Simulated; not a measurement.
**Si2Sn: from a guess to a relaxed structure**

The task: take a trial cell of Si2Sn to zero force and stress.

Computed with an electronic-structure code (DFT PBE, scalar-relativistic, plane waves, PAW, unless a step's input says otherwise).

2 further runs of the same task are left out: 2 that didn't finish.

### Step 1. The structure to begin with

The structure is monoclinic, space group C2/m (No. 12). Conventional cell: a = 4.355 Å, b = 4.112 Å, c = 6.828 Å, α = 90.00°, β = 106.99°, γ = 90.00°. Sn (site symmetry 2/m) is surrounded by 8 Si at 2.99 to 3.12 Å and 4 Sn at 2.99 Å.

As a file:

```
Si Sn
1.0
     2.17746   -2.05591    0.00000
     2.17746    2.05591    0.00000
    -1.99467    0.00000    6.52982
Si Sn
2 1
Direct
  0.83333 0.83333 0.66667
  0.16667 0.16667 0.33333
  0.50000 0.50000 0.00000
```

The start is an ordering of an alloy on its end members' structure types: elements ordered on the sites of the Sn type, Si/Sn on Sn (C2/m, No. 12).

### Step 2. The guess as it stands, on a coarse mesh

Contents of input.yaml:

```yaml
crystal:
  lattice:
    - [2.17746041, -2.05590931, 0.0]
    - [2.17746041, 2.05590931, 0.0]
    - [-1.99466859, 0.0, 6.52982324]
  atoms:
    - { symbol: Si, position: [0.83333333, 0.83333333, 0.66666667] }
    - { symbol: Si, position: [0.16666667, 0.16666667, 0.33333333] }
    - { symbol: Sn, position: [0.5, 0.5, 0.0] }
basis:
  ecutwfc: 420
kpoints:
  mp_grid: { grid: [6, 6, 4] }
hamiltonian:
  xc: pbe
scf:
  occupations: { method: gaussian, width: 0.1 }
  lower_state_search: "off"
output:
  forces: true
  stress: true
  eigenvalues: true
```

On the command line:

```
> dft run input.yaml --threads 1 --pin off --max-ram 2560MiB --backend cpu --events-out ev --progress --plain --runs-dir out
```

The program printed (excerpt; [...] marks lines left out):

```text
Warning: RAYON_NUM_THREADS=1 ignored (pool sized by the plan → 1); use --threads N
[...]
Pseudopotentials: kind: paw
Pseudopotential: Si, paw, valence charge 4, recommended cutoff 420 eV (normal), Si.paw
Pseudopotential: Sn, paw, valence charge 14, recommended cutoff 420 eV (normal), Sn.paw
Functional definition: PBE
[...]
Crystal: 3 atoms, lattice volume = 58.464 Å³
Basis set: ecut = 420 eV, 1129 PW (Γ), exchange–correlation on 48×48×96 points (8 copies of the dense FFT grid, shifted against one another)
Bands: 15, of which v1, the nominal top of the filled ones, is band 11 counted from 1 (10 counted from 0)
Symmetry: 4 space group operations
Space group: C2/m (ITA 12), of the structure as read, at distance tolerance 3.9e-5 Å
[...]
Free energy (F): -7293.772876 eV
[...]
E sigma→0 (E₀):  -7293.769803 eV
Entropy (-TS):   -0.006146 eV (-2.049 meV/atom)
Fermi energy:    10.273438 eV
[...]
--- Forces (eV/Å), atoms counted from 1 ---
  atom   1  Si     0.06923115     0.00000000    -1.16785198
  atom   2  Si    -0.06923115     0.00000000     1.16785198
  atom   3  Sn     0.00000000     0.00000000     0.00000000
[...]
--- Stress (GPa, compression-positive) ---
        2.558818       0.000000       0.399516
        0.000000       1.790329       0.000000
        0.399516       0.000000       0.749971
  P = ⅓ Tr σ = 1.6997 GPa (16.997 kbar)
--- Band table (eV; the first three rows and the last of 47) ---
  k-point 0: bands = ["-11.7625", "-11.5322", "-11.3383", "-11.3325", "-11.2864", "-2.4203", "1.1316", "1.3059", "11.1174", "11.2461", "13.4835", "13.8056", "13.9088", "14.1934", "15.8163", "16.8318", "17.0774", "17.9802", "19.0410"]
[...]
```

Run time: 6.4 s. Hardware: 1 thread of Intel Xeon at 2.50GHz (Skylake/Cascade Lake), shared host; peak memory 0.37 GiB.

The probe gives pressure 1.7 GPa, largest force 1.17 eV/Å, gap on this mesh none (metal). A cheap, loose relaxation comes first.

### Step 3. Rough relaxation on the coarse mesh

input.yaml: that of step 2 with these lines changed.

```diff
@@ -22 +22,6 @@
   eigenvalues: true
+relax:
+  adjacent_minimum: "off"
+  f_tol: 0.04
+  max_steps: 70
+  cell: { stress_tol: 0.4 }
```

On the command line:

```
> dft run input.yaml --threads 1 --pin off --max-ram 2560MiB --backend cpu --events-out ev --progress --plain --runs-dir out
```

The program printed:

```text
Warning: RAYON_NUM_THREADS=1 ignored (pool sized by the plan → 1); use --threads N
Engine: dft, x86_64-unknown-linux-gnu
[... 4 set-up lines as earlier in the session ...]
  parameter kappa = 0.804
  parameter beta = 0.06672455060314922
  exchange = pbe_x(kappa = kappa, mu = beta*pi^2/3)
  correlation = pbe_c(beta = beta)
Crystal: 3 atoms, lattice volume = 58.464 Å³
Basis set: ecut = 420 eV, 1129 PW (Γ), exchange–correlation on 48×48×96 points (8 copies of the dense FFT grid, shifted against one another)
Bands: 15, of which v1, the nominal top of the filled ones, is band 11 counted from 1 (10 counted from 0)
[... 2 set-up lines as earlier in the session ...]
k-points: 47 of 144
Non-local potential: Si, projectors of the file, l = 0: 2, l = 1: 2, l = 2: 2
Non-local potential: Sn, projectors of the file, l = 0: 2, l = 1: 2, l = 2: 2, l = 3: 2
PAW form: soft (Blöchl's): semilocal exchange-correlation on the pseudo side does not see the compensation charge
PAW one-centre angular grid: Si, 110 points (default); XC on 64 Gauss nodes
PAW one-centre angular grid: Sn, 590 points (default); XC on 64 Gauss nodes
Initial density: superposition of atomic densities (neutral atoms: chi_scale 0, normalization atom), corrected by the library's trained network
Initial wavefunctions: pseudopotential atomic-orbital guess
Functional: x = pbe(κ = 0.804, μ = 0.2195149727645171), c = pbe(β = 0.06672455060314922)
SCF iter   1: F=—  HF=-7293.775238 eV  |F-HF|=—  |Δ(HF+E_count)|=         —  Δρ=2.40e-3  dr2=1.17e-2  ethr=1.77e-3  ⟨swp⟩=5.9  Hψ=9227  notcnv=0  defer=11
automatic band count: the SCF goes on with 19 bands, as 15 were too few: the levels above may hold too much charge
preconditioner: auto → Kerker (q_TF=auto, 2.318 Å⁻¹)  [metal: Δε(μ)=0.007 eV  Ē_g=17.414 eV  σ=0.100 eV  W_gap=0.04  n_scr=12 (ndim 8)  ℏωp=22.8 eV  f_vac=0.000  D(μ)=1.22/eV (n_scr^D=4)]
SCF iter   2: F=—  HF=-7293.773513 eV  |F-HF|=—  |Δ(HF+E_count)|=   1.73e-3  Δρ=1.27e-3  dr2=4.00e-3  ethr=5.32e-5  ⟨swp⟩=1.1  Hψ=1272  notcnv=0  defer=16
SCF iter   3: F=—  HF=-7293.772918 eV  |F-HF|=—  |Δ(HF+E_count)|=   5.95e-4  Δρ=2.83e-4  dr2=3.18e-5  ethr=1.82e-5  ⟨swp⟩=1.7  Hψ=873  notcnv=0  defer=16
SCF iter   4: F=—  HF=-7293.772878 eV  |F-HF|=—  |Δ(HF+E_count)|=   3.92e-5  Δρ=8.19e-5  dr2=3.28e-6  ethr=1.44e-7  ⟨swp⟩=2.1  Hψ=1275  notcnv=0  defer=16
SCF iter   5: F=—  HF=-7293.772876 eV  |F-HF|=—  |Δ(HF+E_count)|=   2.21e-6  Δρ=3.72e-5  dr2=5.96e-7  ethr=1.49e-8  ⟨swp⟩=2.0  Hψ=1297  notcnv=0  defer=16
SCF iter   6: F=-7293.772876 eV  HF=-7293.772876 eV  |F-HF|=7.55e-9  |Δ(HF+E_count)|=   3.14e-7  Δρ=4.46e-6  dr2=1.38e-8  ethr=4.55e-10  ⟨swp⟩=7.6  Hψ=4566  notcnv=0
SCF 1 converged in 6 iterations: F = -7293.772876 eV  dr2 = 1.38e-8
relax step   1: F+E_penalty+E_count = -7293.77287577 eV  Δ(F+E_penalty+E_count) = +0.000e0 eV  max|allowed force component| = 1.168e0 eV/Å  Δτ_max = 0.0000 Å  P = +1.700 GPa  Ω = 58.464 Å³  (6 SCF iters, dr2 threshold 1.00e-7 eV, accepted)
Crystal: 3 atoms, lattice volume = 59.883 Å³
Basis set: ecut = 420 eV, 1155 PW (Γ), exchange–correlation on 48×48×96 points (8 copies of the dense FFT grid, shifted against one another)
Bands: 19, of which v1, the nominal top of the filled ones, is band 11 counted from 1 (10 counted from 0)
Initial density: handed on by an earlier stage of this run
Initial wavefunctions: those handed on with the density
iter 1 solved again at ethr=1.03e-3 eV; its pass at ethr=3.10e-3 eV (dr2=2.27e-1 eV) is discarded
SCF iter   1: F=—  HF=-7294.218766 eV  |F-HF|=—  |Δ(HF+E_count)|=         —  Δρ=8.15e-3  dr2=2.28e-1  ethr=1.03e-3  ⟨swp⟩=1.5  Hψ=6007  notcnv=0
preconditioner: auto → Kerker (q_TF=auto, 2.309 Å⁻¹)  [metal: Δε(μ)=0.024 eV  Ē_g=17.298 eV  σ=0.100 eV  W_gap=0.14  n_scr=12 (ndim 8)  ℏωp=22.5 eV  f_vac=0.000  D(μ)=1.73/eV (n_scr^D=12)]
SCF iter   2: F=—  HF=-7294.192918 eV  |F-HF|=—  |Δ(HF+E_count)|=   2.58e-2  Δρ=5.00e-3  dr2=7.55e-2  ethr=1.03e-3  ⟨swp⟩=1.0  Hψ=893  notcnv=0
SCF iter   3: F=—  HF=-7294.180420 eV  |F-HF|=—  |Δ(HF+E_count)|=   1.25e-2  Δρ=9.45e-4  dr2=5.44e-4  ethr=3.43e-4  ⟨swp⟩=1.9  Hψ=1041  notcnv=0
SCF iter   4: F=—  HF=-7294.180604 eV  |F-HF|=—  |Δ(HF+E_count)|=   1.85e-4  Δρ=2.34e-4  dr2=4.76e-5  ethr=2.47e-6  ⟨swp⟩=2.2  Hψ=1236  notcnv=0
SCF iter   5: F=—  HF=-7294.180592 eV  |F-HF|=—  |Δ(HF+E_count)|=   1.30e-5  Δρ=4.10e-5  dr2=1.10e-6  ethr=2.16e-7  ⟨swp⟩=2.1  Hψ=1365  notcnv=0
SCF iter   6: F=-7294.180591 eV  HF=-7294.180591 eV  |F-HF|=5.34e-8  |Δ(HF+E_count)|=   6.96e-8  Δρ=8.60e-6  dr2=9.06e-8  ethr=1.36e-9  ⟨swp⟩=7.3  Hψ=4451  notcnv=0
SCF 2 converged in 6 iterations: F = -7294.180591 eV  dr2 = 9.06e-8
relax step   2: F+E_penalty+E_count = -7294.18059139 eV  Δ(F+E_penalty+E_count) = -4.077e-1 eV  max|allowed force component| = 8.757e-1 eV/Å  Δτ_max = 0.1950 Å  P = -1.665 GPa  Ω = 59.883 Å³  energy of the carried Pulay correction = -3.240e-4 eV  (6 SCF iters, dr2 threshold 3.00e-7 eV, accepted)
Crystal: 3 atoms, lattice volume = 57.890 Å³
Basis set: ecut = 420 eV, 1109 PW (Γ), exchange–correlation on 48×48×96 points (8 copies of the dense FFT grid, shifted against one another)
iter 1 solved again at ethr=1.47e-3 eV; its pass at ethr=3.10e-3 eV (dr2=3.24e-1 eV) is discarded
SCF iter   1: F=—  HF=-7294.456643 eV  |F-HF|=—  |Δ(HF+E_count)|=         —  Δρ=1.07e-2  dr2=3.28e-1  ethr=1.47e-3  ⟨swp⟩=1.3  Hψ=6073  notcnv=0
preconditioner: auto → Kerker (q_TF=auto, 2.322 Å⁻¹)  [metal: Δε(μ)=0.018 eV  Ē_g=17.580 eV  σ=0.100 eV  W_gap=0.10  n_scr=12 (ndim 8)  ℏωp=22.9 eV  f_vac=0.000  D(μ)=1.44/eV (n_scr^D=4)]
SCF iter   2: F=—  HF=-7294.414179 eV  |F-HF|=—  |Δ(HF+E_count)|=   4.25e-2  Δρ=5.97e-3  dr2=8.85e-2  ethr=1.47e-3  ⟨swp⟩=1.1  Hψ=897  notcnv=0
SCF iter   3: F=—  HF=-7294.397532 eV  |F-HF|=—  |Δ(HF+E_count)|=   1.66e-2  Δρ=1.10e-3  dr2=1.56e-3  ethr=4.02e-4  ⟨swp⟩=1.8  Hψ=1115  notcnv=0
SCF iter   4: F=—  HF=-7294.397480 eV  |F-HF|=—  |Δ(HF+E_count)|=   5.18e-5  Δρ=2.71e-4  dr2=5.29e-5  ethr=7.07e-6  ⟨swp⟩=2.1  Hψ=1289  notcnv=0
SCF iter   5: F=—  HF=-7294.397488 eV  |F-HF|=—  |Δ(HF+E_count)|=   7.46e-6  Δρ=8.27e-5  dr2=8.25e-6  ethr=2.41e-7  ⟨swp⟩=2.2  Hψ=1184  notcnv=0
SCF iter   6: F=-7294.397486 eV  HF=-7294.397487 eV  |F-HF|=1.05e-7  |Δ(HF+E_count)|=   1.17e-6  Δρ=1.10e-5  dr2=1.57e-7  ethr=1.36e-9  ⟨swp⟩=7.4  Hψ=4930  notcnv=0
SCF 3 converged in 6 iterations: F = -7294.397486 eV  dr2 = 1.57e-7
relax step   3: F+E_penalty+E_count = -7294.39748649 eV  Δ(F+E_penalty+E_count) = -2.169e-1 eV  max|allowed force component| = 2.195e-1 eV/Å  Δτ_max = 0.1974 Å  P = +2.876 GPa  Ω = 57.890 Å³  energy of the carried Pulay correction = +1.332e-4 eV  (6 SCF iters, dr2 threshold 3.00e-7 eV, accepted)
[... from here on, the SCF cycles and remarks between the steps are left out ...]
relax step   4: F+E_penalty+E_count = -7294.46851919 eV  Δ(F+E_penalty+E_count) = -7.103e-2 eV  max|allowed force component| = 2.385e-1 eV/Å  Δτ_max = 0.0337 Å  P = -0.659 GPa  Ω = 60.012 Å³  energy of the carried Pulay correction = -3.531e-4 eV  (5 SCF iters, dr2 threshold 3.00e-7 eV, accepted)
relax step   5: F+E_penalty+E_count = -7294.48920712 eV  Δ(F+E_penalty+E_count) = -2.069e-2 eV  max|allowed force component| = 2.304e-1 eV/Å  Δτ_max = 0.0774 Å  P = -0.835 GPa  Ω = 61.001 Å³  energy of the carried Pulay correction = -5.736e-4 eV  (5 SCF iters, dr2 threshold 3.00e-7 eV, accepted)
relax step   6: F+E_penalty+E_count = -7294.51029132 eV  Δ(F+E_penalty+E_count) = -2.108e-2 eV  max|allowed force component| = 1.317e-1 eV/Å  Δτ_max = 0.0223 Å  P = -0.654 GPa  Ω = 60.346 Å³  energy of the carried Pulay correction = -4.280e-4 eV  (4 SCF iters, dr2 threshold 3.00e-7 eV, accepted)
relax step   7: F+E_penalty+E_count = -7294.58886308 eV  Δ(F+E_penalty+E_count) = -7.857e-2 eV  max|allowed force component| = 2.073e-1 eV/Å  Δτ_max = 0.0424 Å  P = +0.044 GPa  Ω = 58.436 Å³  energy of the carried Pulay correction = +6.300e-6 eV  (6 SCF iters, dr2 threshold 3.00e-7 eV, accepted)
relax step   8: F+E_penalty+E_count = -7294.61669672 eV  Δ(F+E_penalty+E_count) = -2.783e-2 eV  max|allowed force component| = 1.003e-1 eV/Å  Δτ_max = 0.0056 Å  P = +1.150 GPa  Ω = 57.177 Å³  energy of the carried Pulay correction = +3.005e-4 eV  (5 SCF iters, dr2 threshold 3.00e-7 eV, accepted)
relax step   9: F+E_penalty+E_count = -7294.63613550 eV  Δ(F+E_penalty+E_count) = -1.944e-2 eV  max|allowed force component| = 7.220e-2 eV/Å  Δτ_max = 0.0148 Å  P = -0.228 GPa  Ω = 58.421 Å³  energy of the carried Pulay correction = +9.839e-6 eV  (5 SCF iters, dr2 threshold 3.00e-7 eV, accepted)
relax step  10: F+E_penalty+E_count = -7294.63765747 eV  Δ(F+E_penalty+E_count) = -1.522e-3 eV  max|allowed force component| = 1.884e-2 eV/Å  Δτ_max = 0.0158 Å  P = +0.035 GPa  Ω = 58.131 Å³  energy of the carried Pulay correction = +7.703e-5 eV  (4 SCF iters, dr2 threshold 3.00e-7 eV, accepted)
relax step  11: F+E_penalty+E_count = -7294.63783532 eV  Δ(F+E_penalty+E_count) = -1.779e-4 eV  max|allowed force component| = 9.192e-3 eV/Å  Δτ_max = 0.0005 Å  P = +0.026 GPa  Ω = 58.117 Å³  energy of the carried Pulay correction = +8.019e-5 eV  (4 SCF iters, dr2 threshold 3.00e-7 eV, accepted)
Basis set: ecut = 420 eV, 1141 PW (Γ), exchange–correlation on 48×48×80 points (8 copies of the dense FFT grid, shifted against one another)
Initial wavefunctions: pseudopotential atomic-orbital guess (no wavefunctions were taken with the density)
iter 1 solved again at ethr=2.93e-7 eV; its pass at ethr=3.10e-3 eV (dr2=6.45e-5 eV) is discarded
SCF iter   1: F=—  HF=-7294.642898 eV  |F-HF|=—  |Δ(HF+E_count)|=         —  Δρ=1.96e-4  dr2=3.25e-6  ethr=2.93e-7  ⟨swp⟩=3.0  Hψ=7238  notcnv=0
preconditioner: auto → Kerker (q_TF=auto, 2.320 Å⁻¹)  [metal: Δε(μ)=0.013 eV  Ē_g=17.555 eV  σ=0.100 eV  W_gap=0.07  n_scr=12 (ndim 8)  ℏωp=22.8 eV  f_vac=0.000  D(μ)=0.77/eV (n_scr^D=2)]
SCF iter   2: F=—  HF=-7294.642914 eV  |F-HF|=—  |Δ(HF+E_count)|=   1.64e-5  Δρ=1.05e-4  dr2=9.27e-7  ethr=1.48e-8  ⟨swp⟩=2.7  Hψ=1390  notcnv=0
SCF iter   3: F=—  HF=-7294.642920 eV  |F-HF|=—  |Δ(HF+E_count)|=   5.59e-6  Δρ=7.15e-6  dr2=9.28e-9  ethr=4.21e-9  ⟨swp⟩=2.1  Hψ=1243  notcnv=0
SCF iter   4: F=-7294.642920 eV  HF=-7294.642920 eV  |F-HF|=4.37e-10  |Δ(HF+E_count)|=   1.98e-8  Δρ=1.36e-6  dr2=1.23e-9  ethr=8.73e-12  ⟨swp⟩=5.7  Hψ=3316  notcnv=0
SCF 12 converged in 4 iterations: F = -7294.642920 eV  dr2 = 1.23e-9
relax step  12: F+E_penalty+E_count = -7294.64292003 eV  Δ(F+E_penalty+E_count) = -5.085e-3 eV  max|allowed force component| = 9.263e-3 eV/Å  Δτ_max = 0.0000 Å  P = +0.118 GPa  Ω = 58.117 Å³  stress off target by 2.76e-1 GPa  SCF on the basis re-selected at this cell (its energy is not comparable with the rows above)  (4 SCF iters)
basis re-selected at this cell: Δ(F+E_penalty+E_count) = -5.085e-3 eV, ΔP = +0.092 GPa vs the last step (what re-selecting the basis moved, of the pressure what is left beyond the Pulay correction that the steps carried, after the strain that the cell walked since its last selection, with what the two solves' SCF thresholds leave and, on support functions, any second-order correction that the steps lacked; it is no measure of the basis error at this ecutwfc). The dense FFT grid was sized anew with the basis: this SCF ran on 24×24×40 points, the steps before it on 24×24×48, so part of this shift can come from that change (see relax.cell in the input reference). This SCF's stress stands 2.76e-1 GPa from its target on what of the cell is left free (relax.cell.stress_tol is 4.00e-1 GPa) and its largest allowed force component is 9.26e-3 eV/Å (relax.f_tol is 4.00e-2 eV/Å): within both
SCF converged after 4 iterations
Free energy (F): -7294.642920 eV
Harris-Foulkes:  -7294.642920 eV  (|F-HF|=4.37e-10)
Internal energy: -7294.639074 eV  (E = F + TS)
E sigma→0 (E₀):  -7294.640997 eV
Entropy (-TS):   -0.003846 eV (-1.282 meV/atom)
Fermi energy:    10.263223 eV
--- Per-component energies (eV) ---
  E_band       = -51.190826
  E_kinetic    = 265.224249
  E_local      = -1065.494947  (includes V_loc(G=0)·N_el)
  E_nonlocal   = 18.849297
  E_hartree    = 638.901161
  E_xc         = -493.716443
  E_vxc        = -190.367250  (∫ρ·V_xc dr)
  E_paw        = -5159.510514  (= ΣΔE_a)
  E_vpaw       = -357.204526  (= ΣTr[D̂ρ^β])
  E_aug_tail   = 0.000014  (compensation charges beyond the density's cutoff)
  E_ewald      = -1498.891892
  E_smearing   = -0.003846  (= −TS)
  E_closure    = 0.000000  (closes the sum)
  Σ components = -7294.642920   (vs F -7294.642920, Δ=0.00e0)
--- Forces (eV/Å), atoms counted from 1 ---
  atom   1  Si    -0.00926267     0.00000000    -0.00353961
  atom   2  Si     0.00926267    -0.00000000     0.00353961
  atom   3  Sn     0.00000000     0.00000000     0.00000000
  max |Σ_I F_I| component: 1.73e-18 eV/Å
--- Stress (GPa, compression-positive) ---
        0.002940      -0.000000       0.052719
       -0.000000       0.084275      -0.000000
        0.052719      -0.000000       0.265761
  P = ⅓ Tr σ = 0.1177 GPa (1.177 kbar)
--- Band table (eV; the first three rows and the last of 47) ---
  k-point 0: bands = ["-11.4478", "-11.3561", "-11.2611", "-11.2587", "-11.2239", "-2.5467", "2.1246", "3.3493", "9.7129", "10.9891", "12.1863", "13.1104", "13.3208", "13.6172", "13.9021", "17.0113", "17.2220", "18.9531", "19.4831"]
  k-point 1: bands = ["-11.4478", "-11.3551", "-11.2610", "-11.2586", "-11.2239", "-2.3110", "0.6174", "5.4765", "9.5494", "10.8041", "11.3397", "12.9391", "13.5766", "13.8322", "14.5463", "15.7908", "17.8257", "18.0310", "18.0466"]
  k-point 2: bands = ["-11.4479", "-11.3542", "-11.2610", "-11.2585", "-11.2239", "-1.9392", "-0.3367", "8.4945", "8.5652", "9.4177", "10.6540", "12.5961", "13.5013", "15.1554", "15.9509", "16.0569", "16.0790", "16.3858", "18.4025"]
  k-point 46: bands = ["-11.3646", "-11.3344", "-11.3150", "-11.2409", "-11.1482", "3.4372", "4.9913", "5.0688", "5.1001", "5.5315", "6.9986", "9.8537", "10.6045", "10.7827", "11.8438", "13.6396", "14.9912", "16.7300", "17.0859"]
--- Relaxed structure (11 steps of the walk, 11 accepted, 1 SCFs on fresh bases) ---
  F+E_penalty+E_count = -7294.64292003 eV   max|allowed force component| = 9.263e-3 eV/Å   (the final SCF, on the basis selected at the relaxed cell)
  cell:  # Å, volume = 58.1175 Å³
    - [2.180355537744655, -2.4145339472403715, -0.008442777709953596]
    - [2.180355537744655, 2.4145339472403715, -0.008442777709953596]
    - [-2.022639094628789, 0.0, 5.5275393038796246]
  atoms:
    - { symbol: Si, position: [0.7999412687397491, 0.7999412687397491, 0.6057515005513879] }
    - { symbol: Si, position: [0.20005873126025092, 0.20005873126025092, 0.39424849944861196] }
    - { symbol: Sn, position: [0.5, 0.5, 2.168404344971009e-19] }
```

Wall time 73 s (1 thread of Intel Xeon at 2.50GHz (Skylake/Cascade Lake), shared host); peak memory 0.39 GiB.

Step by step:

```
step  energy from step 1 (eV/cell)  largest force component (eV/Å)  pressure (GPa)  volume (Å³)
   1                        0.0000                          1.1679            1.70        58.46
   2                       -0.4077                          0.8757           -1.66        59.88
   3                       -0.6246                          0.2195            2.88        57.89
   4                       -0.6956                          0.2385           -0.66        60.01
   5                       -0.7163                          0.2304           -0.83        61.00
   6                       -0.7374                          0.1317           -0.65        60.35
   7                       -0.8160                          0.2073            0.04        58.44
   8                       -0.8438                          0.1003            1.15        57.18
   9                       -0.8633                          0.0722           -0.23        58.42
  10                       -0.8648                          0.0188            0.04        58.13
  11                       -0.8650                          0.0092            0.03        58.12
  12                       -0.8700                          0.0093            0.12        58.12
```

Step 1 is the start. Step 12 repeats the geometry before it on a plane-wave basis chosen anew for that cell, so its energy need not be comparable with the rows above.

Lengths and angles in the start's conventional setting:

|  | before | after | change |
| --- | --- | --- | --- |
| a (Å) | 4.355 | 4.361 | +0.1 % |
| b (Å) | 4.112 | 4.829 | +17.4 % |
| c (Å) | 6.828 | 5.886 | -13.8 % |
| β (°) | 106.99 | 110.32 | +3.1 % |
| volume (Å³/atom) | 19.49 | 19.37 | -0.6 % |
| shortest distance (Å) | 2.995 | 2.470 | -17.5 % |
| space group (0.01 Å) | C2/m | C2/m | same |

Forces and stress were held to the start's 4 operations: a distortion of lower symmetry was not tested.

(Continued in part 2 of 3.)
